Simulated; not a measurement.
# La5Cu4P4Cl2O4: bonding charge in real space, part 2 of 2

Aim: see in La5Cu4P4Cl2O4 how the density differs from that of free atoms, which states sit where, how charge passes between sublattices and how the density follows a moved atom. The geometry is as listed and is not relaxed.

DFT PBE+U, scalar-relativistic, plane waves, PAW. The steps go on from the part before.

**6. The Cu sublattice alone**

The atoms left keep their places in the same cell.

Input file input.yaml:

```yaml
crystal:
  lattice:
    - [0.0, -4.076517, 0.0]
    - [4.076517, 0.0, 0.0]
    - [-2.0382585, 2.0382585, 20.47684]
  atoms:
    - { symbol: Cu, position: [0.5620975, 0.0620975, 0.124195], spin: 1.0 }
    - { symbol: Cu, position: [0.0620975, 0.5620975, 0.124195], spin: 1.0 }
    - { symbol: Cu, position: [0.4379025, 0.9379025, 0.875805], spin: 1.0 }
    - { symbol: Cu, position: [0.9379025, 0.4379025, 0.875805], spin: 1.0 }
magnetization:
  spin_polarized: true
basis:
  ecutwfc: 420
  fft_grid_basis: typed
kpoints:
  mp_grid: { grid: [6, 6, 6] }
hamiltonian:
  xc: pbe
  hubbard: { sites: [{ species: Cu, l: d, u_eff: 4.0 }] }
  pseudopotentials: { kind: paw }
scf:
  occupations: { method: gaussian, width: 0.1 }
output:
  forces: true
  stress: true
  eigenvalues: true
  bader: true
  write_density: true
  volumetric_format: npy
  populations: true
```

Launch:

```
dft run input.yaml --threads 4 --pin off --max-ram 8192MiB --backend cpu --events-out ev --progress --plain --runs-dir out
```

The log of the run (excerpt; [...] marks lines left out):

```text
Warning: RAYON_NUM_THREADS=4 ignored (pool sized by the plan → 4); use --threads N
Cu: projections on atomic orbitals take those of the free atom [Ne] 3s2 3p6 3d10 4s1, of charge +0.00 (hamiltonian.pseudopotentials.projection_atoms); the dataset's partial waves leave at most 2.0e-6 of an orbital's norm unspanned inside its sphere
[...]
Pseudopotentials: kind: paw
Pseudopotential: Cu, paw, valence charge 19, recommended cutoff 420 eV (normal), Cu.paw
Functional definition: PBE
[...]
Crystal: 4 atoms, lattice volume = 340.284 Å³
Basis set: ecut = 420 eV, 6649 PW (Γ), exchange–correlation on 60×60×288 points (8 copies of the dense FFT grid, shifted against one another)
Bands: 48, of which v1, the nominal top of the filled ones, is band 38 counted from 1 (37 counted from 0)
Symmetry: 32 space group operations
Space group: P4/mmm (ITA 123), of the structure as read, at distance tolerance 7.0e-5 Å
Magnetic group: BNS 123.339 (UNI 999), of the structure as read, at distance tolerance 7.0e-5 Å
k-points: 30 of 216
[...]
WARN: the starting moments were not kept: the SCF closed with an absolute magnetisation of 1.7e-5 μB, where they sum to 4 μB in size (4 sites). That is at most 0.1 of that sum. Measured as dr2_m measures the in/out step, that magnetisation stands 1.7e-11 eV from none, at or under the [...]
Entropy (-TS):   -0.010176 eV (-2.544 meV/atom)
Fermi energy:    -2.211038 eV
[...]
--- Forces (eV/Å), atoms counted from 1 ---
  atom   1  Cu    -0.00000000    -0.00000000    -0.01159728
  atom   2  Cu    -0.00000000    -0.00000000    -0.01159728
  atom   3  Cu     0.00000000    -0.00000000     0.01159728
  atom   4  Cu     0.00000000    -0.00000000     0.01159728
[...]
--- Stress (GPa, compression-positive) ---
       -4.277293       0.000000      -0.000000
        0.000000      -4.277293       0.000000
       -0.000000       0.000000      -0.055752
  P = ⅓ Tr σ = -2.8701 GPa (-28.701 kbar)
--- Band table (eV; the first three rows and the last of 60) ---
[...]
Occupation matrices written to <dir>
--- Löwdin populations: 4 sites ---
  site symbol       q [e]    m [muB]
     0     Cu     18.9608     0.0000
     1     Cu     18.9608     0.0000
     2     Cu     18.9608     0.0000
     3     Cu     18.9608     0.0000
  spilling = 0.002061 (of n_electrons = 76.000000)
--- Bader charges: 4 sites ---
  site symbol  charge [e]  shift [e]    m [muB]
     0     Cu      0.0000     0.0000     0.0000
     1     Cu      0.0000     0.0000     0.0000
     2     Cu      0.0000     0.0000     0.0000
     3     Cu      0.0000     0.0000     0.0000
  estimated error of the sums over rays = 6.1e-5 e
```

It took 51 s on 4 threads of Arm Neoverse N1, shared host; peak memory 1.3 GiB.

**7. Moving La1 by 0.10 Å**

The shift is (0.000, 0.000, 0.100) Å; all periodic copies of the atom move with it.

Input file input.yaml:

```yaml
crystal:
  lattice:
    - [0.0, -4.076517, 0.0]
    - [4.076517, 0.0, 0.0]
    - [-2.0382585, 2.0382585, 20.47684]
  atoms:
    - { symbol: La, position: [0.636819283, 0.636819283, 0.273638566] }
    - { symbol: La, position: [0.3656225, 0.3656225, 0.731245] }
    - { symbol: La, position: [0.1943175, 0.1943175, 0.388635] }
    - { symbol: La, position: [0.8056825, 0.8056825, 0.611365] }
    - { symbol: La, position: [0.0, 0.0, 0.0] }
    - { symbol: Cu, position: [0.5620975, 0.0620975, 0.124195] }
    - { symbol: Cu, position: [0.0620975, 0.5620975, 0.124195] }
    - { symbol: Cu, position: [0.4379025, 0.9379025, 0.875805] }
    - { symbol: Cu, position: [0.9379025, 0.4379025, 0.875805] }
    - { symbol: P, position: [0.5274405, 0.5274405, 0.054881] }
    - { symbol: P, position: [0.4725595, 0.4725595, 0.945119] }
    - { symbol: P, position: [0.09064, 0.09064, 0.18128] }
    - { symbol: P, position: [0.90936, 0.90936, 0.81872] }
    - { symbol: Cl, position: [0.727861, 0.727861, 0.455722] }
    - { symbol: Cl, position: [0.272139, 0.272139, 0.544278] }
    - { symbol: O, position: [0.164215, 0.664215, 0.32843] }
    - { symbol: O, position: [0.664215, 0.164215, 0.32843] }
    - { symbol: O, position: [0.835785, 0.335785, 0.67157] }
    - { symbol: O, position: [0.335785, 0.835785, 0.67157] }
basis:
  ecutwfc: 420
  fft_grid_basis: typed
kpoints:
  mp_grid: { grid: [6, 6, 6] }
hamiltonian:
  xc: pbe
  hubbard: { sites: [{ species: Cu, l: d, u_eff: 4.0 }] }
  pseudopotentials: { kind: paw }
scf:
  occupations: { method: gaussian, width: 0.05 }
output:
  forces: true
  stress: true
  eigenvalues: true
  bader: true
  write_density: true
  volumetric_format: npy
```

Launch:

```
dft run input.yaml --threads 4 --pin off --max-ram 8192MiB --backend cpu --events-out ev --progress --plain --runs-dir out
```

The log of the run (excerpt; [...] marks lines left out):

```text
Warning: RAYON_NUM_THREADS=4 ignored (pool sized by the plan → 4); use --threads N
La: projections on atomic orbitals take those of the free atom [Kr 4d10] 4f0 5s2 5p6 5d1 6s2, of charge +0.00 (hamiltonian.pseudopotentials.projection_atoms); the dataset's partial waves leave at most 1.9e-5 of an orbital's norm unspanned inside its sphere
Cu: projections on atomic orbitals take those of the free atom [Ne] 3s2 3p6 3d10 4s1, of charge +0.00 (hamiltonian.pseudopotentials.projection_atoms); the dataset's partial waves leave at most 2.0e-6 of an orbital's norm unspanned inside its sphere
P: projections on atomic orbitals take those of the free atom [Ne] 3s2 3p3, of charge +0.00 (hamiltonian.pseudopotentials.projection_atoms); the dataset's partial waves leave at most 1.0e-7 of an orbital's norm unspanned inside its sphere
[...]
        1.623137      -0.000000      -0.000000
       -0.000000       1.623137      -0.000000
       -0.000000      -0.000000       1.171505
  P = ⅓ Tr σ = 1.4726 GPa (14.726 kbar)
--- Band table (eV; the first three rows and the last of 30) ---
[...]
Occupation matrices written to <dir>
--- Bader charges: 19 sites ---
  site symbol  charge [e]  shift [e]
     0     La      1.9707     0.0003
     1     La      1.9631     0.0003
     2     La      2.0478     0.0003
     3     La      2.0496     0.0003
     4     La      1.5107     0.0000
     5     Cu      0.1129     0.0046
     6     Cu      0.1129     0.0046
     7     Cu      0.1073     0.0046
     8     Cu      0.1073     0.0046
     9      P     -0.7468     0.0042
    10      P     -0.7516     0.0043
    11      P     -0.8820     0.0049
    12      P     -0.8937     0.0049
    13     Cl     -0.7651     0.0000
    14     Cl     -0.7665     0.0000
    15      O     -1.2943     0.0003
    16      O     -1.2943     0.0003
    17      O     -1.2941     0.0003
    18      O     -1.2941     0.0003
  estimated error of the sums over rays = 7.8e-4 e
```

Run time: 4.1 min. Hardware: 4 threads of Arm Neoverse N1, shared host; peak memory 2.3 GiB.

Change of the density less the rigid motion of the neutral atom's own density.

About 0.13 e is rearranged in the cell. 

The force on it changes by 1.61 eV/Å along the move, against it: a stiffness of about 16 eV/Å² for this sublattice shift.

**8. Summary of results**

The summary covers parts 1 to 2.

```
                          quantity                                                               value
                   gap on the mesh                                                        none (metal)
                          pressure                                                             0.8 GPa
                     Bader charges  La +1.51 to +2.05, Cu +0.11, P -0.88 to -0.75, Cl -0.77, O -1.29 e
     the states at the Fermi level                          P 3p (60 %), Cu 3d (15 %) and La 5d (10 %)
stiffness against the shift of La1                                                          16.1 eV/Å²
```

In words: Spin-orbit coupling is left out for La. Some metallic runs here have no spin polarisation while others do, so their energies compare only roughly.
